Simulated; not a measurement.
# Cu on MoS2 (001), part 3 of 4

Aim: for MoS2, cut and relax a (001) slab, then compare the adsorption sites of Cu.

DFT PBE+D3(BJ), scalar-relativistic, plane waves, PAW. Earlier steps stand in the parts before.

**5. Start: Cu, hollow (nearest S)**

File input.yaml:

```yaml
crystal:
  lattice:
    - [6.2983394239, 0.0, 0.0]
    - [-3.149169712, 5.4545219428, 0.0]
    - [0.0, 0.0, 34.2213610502]
  atoms:
    - { symbol: S, position: [0.3333333333, 0.1666666667, 0.2483828737] }
    - { symbol: S, position: [0.3333333333, 0.6666666667, 0.2483828737] }
    - { symbol: S, position: [0.8333333333, 0.1666666667, 0.2483828737] }
    - { symbol: S, position: [0.8333333333, 0.6666666667, 0.2483828737] }
    - { symbol: Mo, position: [0.1666666667, 0.3333333333, 0.2941365959] }
    - { symbol: Mo, position: [0.1666666667, 0.8333333333, 0.2941365959] }
    - { symbol: Mo, position: [0.6666666667, 0.3333333333, 0.2941365959] }
    - { symbol: Mo, position: [0.6666666667, 0.8333333333, 0.2941365959] }
    - { symbol: S, position: [0.3333333333, 0.1666666667, 0.3398903182] }
    - { symbol: S, position: [0.3333333333, 0.6666666667, 0.3398903182] }
    - { symbol: S, position: [0.8333333333, 0.1666666667, 0.3398903182] }
    - { symbol: S, position: [0.8333333333, 0.6666666667, 0.3398903182] }
    - { symbol: S, position: [0.1666666667, 0.3333333333, 0.4250247633] }
    - { symbol: S, position: [0.1666666667, 0.8333333333, 0.4250247633] }
    - { symbol: S, position: [0.6666666667, 0.3333333333, 0.4250247633] }
    - { symbol: S, position: [0.6666666667, 0.8333333333, 0.4250247633] }
    - { symbol: Mo, position: [0.3333333333, 0.1666666667, 0.4707812404] }
    - { symbol: Mo, position: [0.3333333333, 0.6666666667, 0.4707812404] }
    - { symbol: Mo, position: [0.8333333333, 0.1666666667, 0.4707812404] }
    - { symbol: Mo, position: [0.8333333333, 0.6666666667, 0.4707812404] }
    - { symbol: S, position: [0.1666666667, 0.3333333333, 0.5165377106] }
    - { symbol: S, position: [0.1666666667, 0.8333333333, 0.5165377106] }
    - { symbol: S, position: [0.6666666667, 0.3333333333, 0.5165377106] }
    - { symbol: S, position: [0.6666666667, 0.8333333333, 0.5165377106] }
    - { symbol: S, position: [0.3333333333, 0.1666666667, 0.6021102028] }
    - { symbol: S, position: [0.3333333333, 0.6666666667, 0.6021102028] }
    - { symbol: S, position: [0.8333333333, 0.1666666667, 0.6021102028] }
    - { symbol: S, position: [0.8333333333, 0.6666666667, 0.6021102028] }
    - { symbol: Mo, position: [0.1666666667, 0.3333333333, 0.6479093242] }
    - { symbol: Mo, position: [0.1666666667, 0.8333333333, 0.6479093242] }
    - { symbol: Mo, position: [0.6666666667, 0.3333333333, 0.6479093242] }
    - { symbol: Mo, position: [0.6666666667, 0.8333333333, 0.6479093242] }
    - { symbol: S, position: [0.3333333333, 0.1666666667, 0.6937645155] }
    - { symbol: S, position: [0.3333333333, 0.6666666667, 0.6937645155] }
    - { symbol: S, position: [0.8333333333, 0.1666666667, 0.6937645155] }
    - { symbol: S, position: [0.8333333333, 0.6666666667, 0.6937645155] }
    - { symbol: Cu, position: [0.5, 0.5, 0.7387656479], spin: 1.0 }
basis:
  ecutwfc: 420
kpoints:
  mp_grid: { grid: [6, 6, 1] }
hamiltonian:
  xc: pbe
  dispersion: d3bj
scf:
  occupations: { method: gaussian, width: 0.05 }
output:
  forces: true
  eigenvalues: true
  populations: true
  write_density: true
  write_potential: true
  elf: true
  volumetric_format: npy
magnetization:
  spin_polarized: true
relax:
  adjacent_minimum: "off"
  f_tol: 0.03
  max_steps: 70
  constraints: [{ sites: [0, 1, 2, 3, 4, 5, 6, 7, 8, 9, 10, 11, 12, 13, 14, 15] }]
efield:
  axis: 3
  dipole_correction: true
```

Started as:

```sh
$ dft run input.yaml --threads 8 --pin off --max-ram 22528MiB --backend cpu --events-out ev --progress --plain --runs-dir out
```

Standard output:

```text
Warning: RAYON_NUM_THREADS=8 ignored (pool sized by the plan → 8); use --threads N
Engine: dft, x86_64-unknown-linux-gnu
Pseudopotentials: kind: paw
Pseudopotential: S, paw, valence charge 6, recommended cutoff 420 eV (normal), S.paw
Pseudopotential: Mo, paw, valence charge 14, recommended cutoff 420 eV (normal), Mo.paw
Pseudopotential: Cu, paw, valence charge 19, recommended cutoff 420 eV (normal), Cu.paw
Functional definition: PBE
  parameter kappa = 0.804
  parameter beta = 0.06672455060314922
  exchange = pbe_x(kappa = kappa, mu = beta*pi^2/3)
  correlation = pbe_c(beta = beta)
Crystal: 37 atoms, lattice volume = 1175.655 Å³
Basis set: ecut = 420 eV, 23011 PW (Γ), exchange–correlation on 90×90×480 points (8 copies of the dense FFT grid, shifted against one another)
Bands: 203, of which v1, the nominal top of the filled ones, is band 166 counted from 1 (165 counted from 0)
Symmetry: 6 space group operations
k-points: 7 of 36 (time reversal used)
Non-local potential: S, projectors of the file, l = 0: 2, l = 1: 2, l = 2: 2
Non-local potential: Mo, projectors of the file, l = 0: 3, l = 1: 2, l = 2: 2, l = 3: 1
Non-local potential: Cu, projectors of the file, l = 0: 3, l = 1: 2, l = 2: 3, l = 3: 1
PAW form: soft (Blöchl's): semilocal exchange-correlation on the pseudo side does not see the compensation charge
PAW one-centre angular grid: S, 110 points (default); XC on 64 Gauss nodes
PAW one-centre angular grid: Mo, 590 points (default); XC on 64 Gauss nodes
PAW one-centre angular grid: Cu, 590 points (default); XC on 64 Gauss nodes
Starting moments: Σ|m| = 1 μB on 1 of 37 sites
Initial wavefunctions: pseudopotential atomic-orbital guess
Functional: x = pbe(κ = 0.804, μ = 0.2195149727645171), c = pbe(β = 0.06672455060314922)
SCF iter   1: F=—  HF=-87808.098593 eV  |F-HF|=—  |Δ(HF+E_count)|=         —  Δρ=3.86e-2 (↑3.86e-2 ↓3.23e-2)  dr2=8.42e1  dr2_m=6.45e-1  M=0.165 μB ∫|m|=0.686 μB  β_m=0.30  ethr=3.10e-3  p=-0.000 e·Å  D=-8.59e-8 V/Å  ΔV_dip=0.00 eV  dr2_dipole=2.19e0  V_vac-E_F(+/−)=4.61/4.61 eV  ⟨swp⟩=8.0  Hψ=13310  notcnv=0
efield: sawtooth ramp at fractional position 0.9436 (placed from the atoms, in the widest stretch of the axis that holds none; the zero of the levels goes with the place), width 0.1000; the density the first Hamiltonian is built on has a dipole p = -0.000 e·Å; the dipole correction subtracts the counter field D = -8.59e-8 V/Å, which shifts the + side's vacuum level by +0.00 eV against the − side's; the planar-averaged density in the ramp window peaks in size at 2.3e-6 e/Å³
preconditioner: auto → Resta (q_TF=auto, 2.209 Å⁻¹)  ε∞=4.8  [insulator: Δε(μ)=0.065 eV  Ē_g=8.393 eV  σ=0.050 eV  W_gap=0.63  n_scr=216 (ndim 8)  ℏωp=16.3 eV  f_vac=0.443  D(μ)=4.76/eV (n_scr^D=8)  ε∞_Penn≈4.8  vacuum switching on, ρ_ref=5.1e-3 e/Å³]
spin=Collinear: Resta preconditioning applied to the charge; magnetization (m = ρ↑ − ρ↓) channel mixes plain (no charge-response kernel on spin).
SCF iter   2: F=—  HF=-87794.146221 eV  |F-HF|=—  |Δ(HF+E_count)|=    1.40e1  Δρ=2.48e-2 (↑1.42e-2 ↓2.48e-2)  dr2=1.39e1  dr2_m=1.29e0  M=0.059 μB ∫|m|=0.130 μB  β_m=0.30  ethr=3.10e-3  p=0.413 e·Å  D=6.36e-2 V/Å  ΔV_dip=-2.18 eV  dr2_dipole=6.85e-1  V_vac-E_F(+/−)=4.12/6.30 eV  ⟨swp⟩=3.4  Hψ=6471  notcnv=0  defer=422  κ⁻¹=1.0e0(r=1)
preconditioner: auto → LDOS  [metal: Δε(μ)=0.047 eV  Ē_g=7.937 eV  σ=0.050 eV  W_gap=0.47  n_scr=216 (ndim 8)  ℏωp=16.3 eV  f_vac=0.443  D(μ)=2.36/eV (n_scr^D=6)]
spin=Collinear: LDOS preconditioning applied to the charge; magnetization (m = ρ↑ − ρ↓) channel mixes plain (no charge-response kernel on spin).
SCF iter   3: F=—  HF=-87791.153303 eV  |F-HF|=—  |Δ(HF+E_count)|=    2.99e0  Δρ=1.42e-2 (↑1.42e-2 ↓8.29e-3)  dr2=3.00e0  dr2_m=5.42e-1  M=0.050 μB ∫|m|=0.209 μB  β_m=0.30  ethr=3.10e-3  p=0.324 e·Å  D=4.98e-2 V/Å  ΔV_dip=-1.70 eV  dr2_dipole=3.25e-2  V_vac-E_F(+/−)=3.84/5.55 eV  ⟨swp⟩=3.1  Hψ=5817  notcnv=0  defer=442  κ⁻¹=1.4e-1(r=2)
[... 100 lines left out ...]
  atoms:
    - { symbol: S, position: [0.33333333333333326, 0.1666666666666667, 0.24838287370000003] }
    - { symbol: S, position: [0.33333333333333337, 0.6666666666666669, 0.24838287370000003] }
    - { symbol: S, position: [0.8333333333333334, 0.16666666666666666, 0.24838287370000003] }
    - { symbol: S, position: [0.8333333333333333, 0.6666666666666669, 0.24838287370000003] }
    - { symbol: Mo, position: [0.16666666666666663, 0.3333333333333334, 0.2941365959] }
    - { symbol: Mo, position: [0.16666666666666669, 0.8333333333333334, 0.2941365959] }
    - { symbol: Mo, position: [0.6666666666666665, 0.3333333333333334, 0.2941365959] }
    - { symbol: Mo, position: [0.6666666666666666, 0.8333333333333335, 0.2941365959] }
    - { symbol: S, position: [0.33333333333333326, 0.1666666666666667, 0.33989031820000004] }
    - { symbol: S, position: [0.33333333333333337, 0.6666666666666669, 0.33989031820000004] }
    - { symbol: S, position: [0.8333333333333334, 0.16666666666666666, 0.33989031820000004] }
    - { symbol: S, position: [0.8333333333333333, 0.6666666666666669, 0.33989031820000004] }
    - { symbol: S, position: [0.16666666666666663, 0.3333333333333334, 0.42502476330000005] }
    - { symbol: S, position: [0.16666666666666669, 0.8333333333333334, 0.42502476330000005] }
    - { symbol: S, position: [0.6666666666666665, 0.3333333333333334, 0.42502476330000005] }
    - { symbol: S, position: [0.6666666666666666, 0.8333333333333335, 0.42502476330000005] }
    - { symbol: Mo, position: [0.33334740710880917, 0.16669481421761845, 0.4708070466216582] }
    - { symbol: Mo, position: [0.33334740710880917, 0.666652592891191, 0.4708070466216582] }
    - { symbol: Mo, position: [0.8333333333333334, 0.16666666666666666, 0.47074574224530213] }
    - { symbol: Mo, position: [0.8333051857823817, 0.6666525928911909, 0.4708070466216582] }
    - { symbol: S, position: [0.16649501079517945, 0.33324750539758985, 0.5165443855305739] }
    - { symbol: S, position: [0.16666666666666669, 0.8333333333333334, 0.516604582980091] }
    - { symbol: S, position: [0.6667524946024103, 0.33324750539758985, 0.5165443855305739] }
    - { symbol: S, position: [0.6667524946024103, 0.8335049892048206, 0.5165443855305739] }
    - { symbol: S, position: [0.333826452154561, 0.16765290430912216, 0.6018640058636766] }
    - { symbol: S, position: [0.3338264521545611, 0.6661735478454391, 0.6018640058636766] }
    - { symbol: S, position: [0.8333333333333334, 0.16666666666666666, 0.6022793913527644] }
    - { symbol: S, position: [0.8323470956908778, 0.666173547845439, 0.6018640058636766] }
    - { symbol: Mo, position: [0.16742264412980254, 0.3337113220649014, 0.6480519077447459] }
    - { symbol: Mo, position: [0.16666666666666669, 0.8333333333333334, 0.6467021309183804] }
    - { symbol: Mo, position: [0.6662886779350986, 0.3337113220649014, 0.6480519077447459] }
    - { symbol: Mo, position: [0.6662886779350986, 0.8325773558701975, 0.6480519077447459] }
    - { symbol: S, position: [0.33319425347276144, 0.16638850694552296, 0.694484521893902] }
    - { symbol: S, position: [0.3331942534727615, 0.6668057465272388, 0.694484521893902] }
    - { symbol: S, position: [0.8333333333333334, 0.16666666666666666, 0.6939467952250824] }
    - { symbol: S, position: [0.8336114930544771, 0.6668057465272387, 0.694484521893902] }
    - { symbol: Cu, position: [0.5, 0.5000000000000001, 0.7351329897025887] }
--- Löwdin populations: 37 sites ---
  site symbol       q [e]    m [muB]
     0      S      6.0551     0.0000
     1      S      6.0551     0.0000
     2      S      6.0551     0.0000
     3      S      6.0551     0.0000
     4     Mo     13.6865    -0.0000
     5     Mo     13.6865    -0.0000
     6     Mo     13.6865    -0.0000
     7     Mo     13.6865    -0.0000
     8      S      6.0558    -0.0000
     9      S      6.0558    -0.0000
    10      S      6.0559    -0.0000
    11      S      6.0558    -0.0000
    12      S      6.0538     0.0000
    13      S      6.0537     0.0000
    14      S      6.0538     0.0000
    15      S      6.0538     0.0000
    16     Mo     13.6913     0.0000
    17     Mo     13.6913     0.0000
    18     Mo     13.6922    -0.0000
    19     Mo     13.6913     0.0000
    20      S      6.0559    -0.0000
    21      S      6.0586    -0.0000
    22      S      6.0559    -0.0000
    23      S      6.0559    -0.0000
    24      S      6.0435    -0.0000
    25      S      6.0435    -0.0000
    26      S      6.0494     0.0000
    27      S      6.0435    -0.0000
    28     Mo     13.7014    -0.0000
    29     Mo     13.7074     0.0000
    30     Mo     13.7014    -0.0000
    31     Mo     13.7014    -0.0000
    32      S      6.1504     0.0000
    33      S      6.1504     0.0000
    34      S      6.1052     0.0000
    35      S      6.1504     0.0000
    36     Cu     18.5420     0.0000
  spilling = 0.007592 (of n_electrons = 331.000000)
```

Run time: 3.3 min. Hardware: 8 threads of Intel Xeon 6975P-C (Granite Rapids), shared host; peak memory 8.8 GiB.

The steps of the relaxation:

| step | E - E(step 1) (eV/cell) | largest force component (eV/Å) |
| --- | --- | --- |
| 1 | 0.0000 | 0.9415 |
| 2 | -0.0407 | 0.3994 |
| 3 | -0.0612 | 0.1273 |
| 4 | -0.0666 | 0.0427 |
| 5 | -0.0670 | 0.0126 |

Step 1 is the start.

From the log: work function 3.62 eV (top face), 4.64 eV (bottom face); dipole along +c 0.194 e·Å per cell.

Plane-averaged electrostatic potential energy of an electron across the slab, counted from the Fermi level:

(z (Å), V (eV)): (2.57, 4.64), (3.14, 4.64), (3.71, 4.64), (4.28, 4.64), (4.85, 4.64), (5.42, 4.64), (5.99, 4.62), (6.56, 4.52), (7.13, 3.95), (7.70, 0.36), (8.27, -8.18), (8.84, -8.95), (9.41, -9.88), (10.27, -18.74), (10.84, -8.20), (11.41, -9.25), (11.98, -7.18), (12.55, 1.61), (13.12, 3.58), (13.69, 0.99), (14.26, -7.78), (14.83, -9.14), (15.40, -8.95), (15.97, -19.40), (16.54, -14.69), (17.11, -7.79), (17.68, -9.16), (18.25, -3.67), (18.82, 3.00), (19.39, 3.20), (19.96, -2.53), (20.53, -9.07), (21.10, -8.21), (21.67, -13.37), (22.24, -19.91), (22.81, -10.03), (23.38, -8.92), (24.24, -6.22), (24.81, -0.68), (25.38, 0.24), (25.95, 2.62), (26.52, 3.40), (27.09, 3.56), (27.66, 3.61), (28.23, 3.62), (28.80, 3.62), (29.37, 3.62), (29.94, 3.62), (30.51, 3.62), (31.08, 3.62)

Per atom:

| atom | Löwdin electrons |
| --- | --- |
| S1 | 6.06 |
| S2 | 6.06 |
| S3 | 6.06 |
| S4 | 6.06 |
| Mo5 | 13.69 |
| Mo6 | 13.69 |
| Mo7 | 13.69 |
| Mo8 | 13.69 |
| S9 | 6.06 |
| S10 | 6.06 |
| S11 | 6.06 |
| S12 | 6.06 |
| S13 | 6.05 |
| S14 | 6.05 |
| S15 | 6.05 |
| S16 | 6.05 |
| Mo17 | 13.69 |
| Mo18 | 13.69 |
| Mo19 | 13.69 |
| Mo20 | 13.69 |
| S21 | 6.06 |
| S22 | 6.06 |
| S23 | 6.06 |
| S24 | 6.06 |
| S25 | 6.04 |
| S26 | 6.04 |
| S27 | 6.05 |
| S28 | 6.04 |
| Mo29 | 13.70 |
| Mo30 | 13.71 |
| Mo31 | 13.70 |
| Mo32 | 13.70 |
| S33 | 6.15 |
| S34 | 6.15 |
| S35 | 6.11 |
| S36 | 6.15 |
| Cu37 | 18.54 |

The Löwdin counts miss 2.51 of the 331 electrons, which the atomic orbitals do not span, so they are no charges.

Density in a lattice plane of the grid's cell (edges 6.30 and 34.22 Å, at 0.166 of the third edge), which holds S and Mo.

Ten even steps from '0' (0.00 e/Å³) to '9' (2.56 e/Å³):
```
000000
000000
000000
000000
000000
111112
120220
110111
000000
112112
119119
000000
113113
121121
110110
000000
000000
000000
000000
000000
```
Columns run along the first of these edges and rows up along the second, over one cell in 6 and 20 even steps from the bottom left corner. Atoms in the plane (fractional): S at (0.33, 0.25), S at (0.83, 0.25), S at (0.33, 0.34), S at (0.83, 0.34), Mo at (0.33, 0.47), Mo at (0.83, 0.47), S at (0.33, 0.60), S at (0.83, 0.60), S at (0.33, 0.69), S at (0.83, 0.69).

ELF in the same plane.

Values, 12 rows by 6 columns:
```
0.00 0.00 0.00 0.00 0.00 0.00
0.00 0.00 0.01 0.00 0.00 0.00
0.03 0.06 0.19 0.06 0.04 0.49
0.26 0.26 0.64 0.24 0.28 0.66
0.59 0.58 0.90 0.60 0.58 0.91
0.55 0.54 0.28 0.55 0.54 0.28
0.69 0.67 0.11 0.69 0.67 0.11
0.70 0.68 0.09 0.70 0.68 0.09
0.72 0.70 0.01 0.72 0.70 0.01
0.00 0.00 0.05 0.00 0.00 0.05
0.00 0.00 0.00 0.00 0.00 0.00
0.00 0.00 0.00 0.00 0.00 0.00
```
Columns run along the first of these edges and rows up along the second, over one cell in 6 and 12 even steps from the bottom left corner. Atoms in the plane (fractional): S at (0.33, 0.25), S at (0.83, 0.25), S at (0.33, 0.34), S at (0.83, 0.34), Mo at (0.33, 0.47), Mo at (0.83, 0.47), S at (0.33, 0.60), S at (0.83, 0.60), S at (0.33, 0.69), S at (0.83, 0.69).

Both are smooth fields of the valence electrons: close to the nuclei they are not physical.

Maxima of ELF outside the ion cores: 0.96 beside S, off the lines to its neighbours, 0.9 Å from S; 0.87 on the S–Mo line, 0.8 Å from S; 0.86 in the shell around S, 0.8 Å from S.

(Continued in part 4 of 4.)
